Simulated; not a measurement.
# C₂H₄B₂: a spread of methods and bases, part 2 of 2

Gaussian basis; the settings change from run to run.

## Step 7: SPW92/def2-TZVPD

Options: multiplicity 3, atoms shaken by 0.15 Å.

The input, in.yaml:

```yaml
crystal:
  periodic: [false, false, false]
  atoms:
    - {symbol: B, position_ang: [-0.159278, 1.078078, -0.318706]}
    - {symbol: C, position_ang: [0.444742, 0.191273, 0.270868]}
    - {symbol: C, position_ang: [0.908602, -0.947501, 0.831872]}
    - {symbol: B, position_ang: [-0.173448, -0.721855, -0.268864]}
    - {symbol: H, position_ang: [-0.134562, 1.833958, -1.022325]}
    - {symbol: H, position_ang: [-1.552550, 1.350602, 0.209842]}
    - {symbol: H, position_ang: [1.692632, -1.580319, 1.463735]}
    - {symbol: H, position_ang: [-0.370532, -1.450668, -1.088465]}
basis:
  gaussian: {orbitals: def2-TZVPD}
magnetization: {spin_polarized: true, initial_magnetization: 2}
hamiltonian: {xc: {name: SPW92}}
output: {forces: true}
```

Started as:

```sh
$ dft run in.yaml --threads 2 --pin off --events-out ev --progress --plain --max-ram 4352MiB
```

What it wrote (excerpt; [...] marks lines left out):

```text
Functional definition: SPW92
  name "SPW92"
  cite "Dirac, Proc. Camb. Phil. Soc. 26, 376 (1930) doi:10.1017/S0305004100016108"
  cite "Slater, Phys. Rev. 81, 385 (1951) doi:10.1103/PhysRev.81.385"
  cite "Perdew & Wang, Phys. Rev. B 45, 13244 (1992) doi:10.1103/PhysRevB.45.13244"
[...]
882 factors; their error is unknown
[...]
mean field -3446.48648236 eV, -126.6560421143 hartree, gradient 5.3e-5 eV, S^2 2.006183; 5 other end points of the search recorded, 0 dependent functions left out
[...]
reference -3446.48653340 eV, -126.6560439899 hartree; 14, 12 occupied and 170, 172 virtual orbitals, 882 factors
Total energy: -3446.48653340 eV, -126.6560439899 hartree
Atom 0 at    -0.159278     1.078078    -0.318706 Å, force    -7.607545     4.143041    -1.327860 eV/Å
Atom 1 at     0.444742     0.191273     0.270868 Å, force    14.648349     3.671989    12.409443 eV/Å
Atom 2 at     0.908602    -0.947501     0.831872 Å, force     1.322171    -2.294836     2.673344 eV/Å
Atom 3 at    -0.173448    -0.721855    -0.268864 Å, force    -6.198390   -10.059066    -5.652641 eV/Å
Atom 4 at    -0.134562     1.833958    -1.022325 Å, force     0.396584     4.538788    -3.960678 eV/Å
Atom 5 at    -1.552550     1.350602     0.209842 Å, force     0.342538    -0.204014    -0.717814 eV/Å
Atom 6 at     1.692632    -1.580319     1.463735 Å, force    -1.621561     1.537055    -2.039948 eV/Å
Atom 7 at    -0.370532    -1.450668    -1.088465 Å, force    -1.282147    -1.332957    -1.383845 eV/Å
Dipole moment:     0.082209    -0.150588    -0.038470 e Å
```

Wall time 3.3 s (2 threads of AMD EPYC 7B13, shared host); peak memory 0.29 GiB.

Largest force 19.546 eV/Å, dipole 0.84 D, ⟨S²⟩ 2.006.

## Step 8: r2SCANh/def2-SVPD

Options: unrestricted orbitals, finite nuclei, D3(BJ) dispersion, relativity set to scalar, high accuracy.

The input, in.yaml:

```yaml
crystal:
  periodic: [false, false, false]
  atoms:
    - {symbol: B, position_ang: [-0.474757, 1.182965, -0.207844]}
    - {symbol: C, position_ang: [0.378019, 0.277180, 0.549828]}
    - {symbol: C, position_ang: [0.880681, -0.941767, 0.761406]}
    - {symbol: B, position_ang: [-0.024042, -0.917648, -0.364129]}
    - {symbol: H, position_ang: [-0.011328, 1.781327, -1.132634]}
    - {symbol: H, position_ang: [-1.606541, 1.343876, 0.140338]}
    - {symbol: H, position_ang: [1.563964, -1.390780, 1.463489]}
    - {symbol: H, position_ang: [-0.613796, -1.392253, -1.266254]}
basis:
  gaussian: {orbitals: def2-SVPD, nuclear_model: gaussian}
magnetization: {spin_polarized: true, initial_magnetization: 0}
hamiltonian: {xc: {name: r2SCANh}, dispersion: d3bj, pseudopotentials: {relativity: scalar}}
accuracy: high
```

Same command.

What it wrote (excerpt; [...] marks lines left out):

```text
Warning: the engine holds no damping parameters fitted to this dispersion correction and functional, so the run takes those fitted to r2scanh beside the three-body term, which d3bj leaves out (hamiltonian.dispersion, under Limitations)
Functional definition: r2SCANh
  name "r2SCANh"
  cite "Bursch, Neugebauer, Ehlert & Grimme, J. Chem. Phys. 156, 134105 (2022) doi:10.1063/5.0086040"
  cite "Furness, Kaplan, Ning, Perdew & Sun, J. Phys. Chem. Lett. 11, 8208 (2020) doi:10.1021/acs.jpclett.0c02405"
  cite "Furness, Kaplan, Ning, Perdew & Sun, J. Phys. Chem. Lett. 11, 9248 (2020) doi:10.1021/acs.jpclett.0c03077"
  parent r2scan
[...]
2285 factors; integrals over basis functions are off by at most 3.0e-9 eV
[...]
mean field -3485.76879755 eV, -128.0996405710 hartree, gradient 2.3e-8 eV, S^2 0.000000; 0 other end points of the search recorded, 0 dependent functions left out
reference -3485.76880056 eV, -128.0996406818 hartree; 13, 13 occupied and 99, 99 virtual orbitals, 2285 factors
Total energy: -3485.80663635 eV, -128.1010311214 hartree
Relativity: scalar
```

It took 8.5 s on 2 threads of AMD EPYC 7B13, shared host; peak memory 0.65 GiB.

⟨S²⟩ 0.000.

## Step 9: wPBEh/cc-pVTZ

This run has unrestricted orbitals.

Edit in.yaml of step 8 so:

```diff
@@ -12,5 +12,5 @@
 basis:
-  gaussian: {orbitals: def2-SVPD, nuclear_model: gaussian}
+  gaussian: {orbitals: cc-pVTZ}
 magnetization: {spin_polarized: true, initial_magnetization: 0}
-hamiltonian: {xc: {name: r2SCANh}, dispersion: d3bj, pseudopotentials: {relativity: scalar}}
-accuracy: high
+hamiltonian: {xc: {name: wPBEh}}
+output: {forces: true}
```

Launched as before.

What it wrote (excerpt; [...] marks lines left out):

```text
Functional definition: wPBEh
  name "wPBEh"
  cite "Heyd, Scuseria & Ernzerhof, J. Chem. Phys. 118, 8207 (2003) doi:10.1063/1.1564060"
  cite "Krukau, Vydrov, Izmaylov & Scuseria, J. Chem. Phys. 125, 224106 (2006) doi:10.1063/1.2404663"
  cite "Heyd & Scuseria, J. Chem. Phys. 120, 7274 (2004) doi:10.1063/1.1668634"
  cite "Ernzerhof & Perdew, J. Chem. Phys. 109, 3313 (1998) doi:10.1063/1.476928"
  cite "Perdew, Burke & Ernzerhof, Phys. Rev. Lett. 77, 3865 (1996) doi:10.1103/PhysRevLett.77.3865"
  parent pbe
[...]
1010 factors; their error is unknown
94 factors; integrals over basis functions are off by at most 3.8e-7 eV
[...]
mean field -3486.41883979 eV, -128.1235291826 hartree, gradient 9.1e-6 eV, S^2 0.000000; 0 other end points of the search recorded, 0 dependent functions left out
[...]
reference -3486.41887832 eV, -128.1235305985 hartree; 13, 13 occupied and 163, 163 virtual orbitals, 1010 factors
Total energy: -3486.41887832 eV, -128.1235305985 hartree
Atom 0 at    -0.474757     1.182965    -0.207844 Å, force    -0.009685     0.030044    -0.000871 eV/Å
Atom 1 at     0.378019     0.277180     0.549828 Å, force    -0.007157    -0.000518    -0.008951 eV/Å
Atom 2 at     0.880681    -0.941767     0.761406 Å, force     0.022887    -0.012507     0.023758 eV/Å
Atom 3 at    -0.024042    -0.917648    -0.364129 Å, force    -0.014299    -0.034745    -0.030705 eV/Å
Atom 4 at    -0.011328     1.781327    -1.132634 Å, force    -0.014547    -0.009849     0.021379 eV/Å
Atom 5 at    -1.606541     1.343876     0.140338 Å, force     0.025584     0.001843    -0.010622 eV/Å
Atom 6 at     1.563964    -1.390780     1.463489 Å, force    -0.022214     0.015483    -0.022114 eV/Å
Atom 7 at    -0.613796    -1.392253    -1.266254 Å, force     0.019431     0.010250     0.028127 eV/Å
Dipole moment:     0.147432    -0.299782     0.081823 e Å
```

It took 3.9 s on 2 threads of AMD EPYC 7B13, shared host; peak memory 0.4 GiB.

Largest force 0.049 eV/Å, dipole 1.65 D, ⟨S²⟩ 0.000.

## Step 10: B97M-V/ANO-RCC-VTZP

This run has a grid of angular degree 23, high accuracy.

Edit in.yaml of step 9 so:

```diff
@@ -12,5 +12,5 @@
 basis:
-  gaussian: {orbitals: cc-pVTZ}
-magnetization: {spin_polarized: true, initial_magnetization: 0}
-hamiltonian: {xc: {name: wPBEh}}
+  gaussian: {orbitals: ANO-RCC-VTZP, final_grid: {core_spheres: 8, valence_spheres: 7, degree: 23}}
+hamiltonian: {xc: {name: B97M-V}}
+accuracy: high
 output: {forces: true}
```

Same command.

What it wrote (excerpt; [...] marks lines left out):

```text
Functional definition: B97M-V
  name "B97M-V"
  cite "Mardirossian & Head-Gordon, J. Chem. Phys. 142, 074111 (2015) doi:10.1063/1.4907719"
  cite "Becke, J. Chem. Phys. 107, 8554 (1997) doi:10.1063/1.475007"
  cite "Vydrov & Van Voorhis, J. Chem. Phys. 133, 244103 (2010) doi:10.1063/1.3521275"
  # Of w^i u^j: cxij and so on, Table III.
[...]
  gx(w, u) = cx00 + cx01*u + cx02*u^2 + (cx10 + cx11*u)*w
  gss(w, u) = css00 + css02*u^2 + css10*w + (css32*w^3 + css42*w^4)*u^2
  gos(w, u) = cos00 + cos01*u + cos03*u^3 + cos10*w + cos32*w^3*u^2
[...]
      + integral(e_c_pw_mod_opposite_spin*gos(b97_w_opposite, b97_u_opposite)) + vv10(b, c)
3313 factors; integrals over basis functions are off by at most 2.8e-9 eV
[...]
mean field -3492.99888966 eV, -128.3653415552 hartree, gradient 3.5e-8 eV, S^2 0.000000; 0 other end points of the search recorded, 0 dependent functions left out
[...]
reference -3492.99889791 eV, -128.3653418586 hartree; 13, 13 occupied and 163, 163 virtual orbitals, 3313 factors
Total energy: -3492.99889791 eV, -128.3653418586 hartree
Relativity: scalar
Atom 0 at    -0.474757     1.182965    -0.207844 Å, force     0.064623    -0.084067     0.052999 eV/Å
Atom 1 at     0.378019     0.277180     0.549828 Å, force    -0.077854     0.056191    -0.078084 eV/Å
Atom 2 at     0.880681    -0.941767     0.761406 Å, force     0.012037    -0.094082    -0.017864 eV/Å
Atom 3 at    -0.024042    -0.917648    -0.364129 Å, force     0.037355    -0.052287     0.027997 eV/Å
Atom 4 at    -0.011328     1.781327    -1.132634 Å, force    -0.062840    -0.035598     0.080702 eV/Å
Atom 5 at    -1.606541     1.343876     0.140338 Å, force     0.097223     0.008968    -0.047021 eV/Å
Atom 6 at     1.563964    -1.390780     1.463489 Å, force    -0.156755     0.130273    -0.151286 eV/Å
Atom 7 at    -0.613796    -1.392253    -1.266254 Å, force     0.086210     0.070602     0.132557 eV/Å
Dipole moment:     0.161094    -0.301178     0.098462 e Å
```

Run time: 1.8 min. Hardware: 2 threads of AMD EPYC 7B13, shared host; peak memory 0.9 GiB.

Largest force 0.254 eV/Å, dipole 1.71 D.

## Step 11: All runs side by side

```csv
level,charge,multiplicity,geometry,functions,energy (eV),time
PBE-QIDH/ANO-RCC-VTZP,0,1,relaxed,176,-3486.764,2.3 min
B97/def2-TZVPP,1,2,relaxed,180,-3479.615,10 s
PBEsol/cc-pVDZ,0,1,relaxed,76,-3467.927,0.6 s
wB97X-V/ANO-RCC-VTZP,1,2,shaken,176,-3474.337,30 s
B97M-V/def2-TZVPD,1,2,shaken,184,-3481.396,17 s
SPW92/def2-TZVPD,0,3,shaken,184,-3446.487,3.3 s
r2SCANh/def2-SVPD,0,1,relaxed,112,-3485.807,8.5 s
wPBEh/cc-pVTZ,0,1,relaxed,176,-3486.419,3.9 s
B97M-V/ANO-RCC-VTZP,0,1,relaxed,176,-3492.999,1.8 min
```

## Step 12: What came out

This closing draws on all 2 parts.

```
                                         quantity                           value
                                             runs                               9
                                         quickest           PBEsol/cc-pVDZ, 0.6 s
                                          slowest  PBE-QIDH/ANO-RCC-VTZP, 2.3 min
spread of total energies, same state and geometry                         25.1 eV
                  dipole, same state and geometry                  1.64 to 1.71 D
```

What this shows: Run time spans a factor of 233, from PBEsol/cc-pVDZ to PBE-QIDH/ANO-RCC-VTZP. The jobs differ in tasks and options as well as level. Total energies at one charge and spin differ by 25 eV between levels, so only differences within one level mean anything. At the PBE0-D4/def2-TZVP geometry and in the same state, runs without warnings or point charges leave forces up to 1.10 eV/Å (PBEsol/cc-pVDZ). At that geometry and state the dipole changes by 4 % between the lowest and highest value.
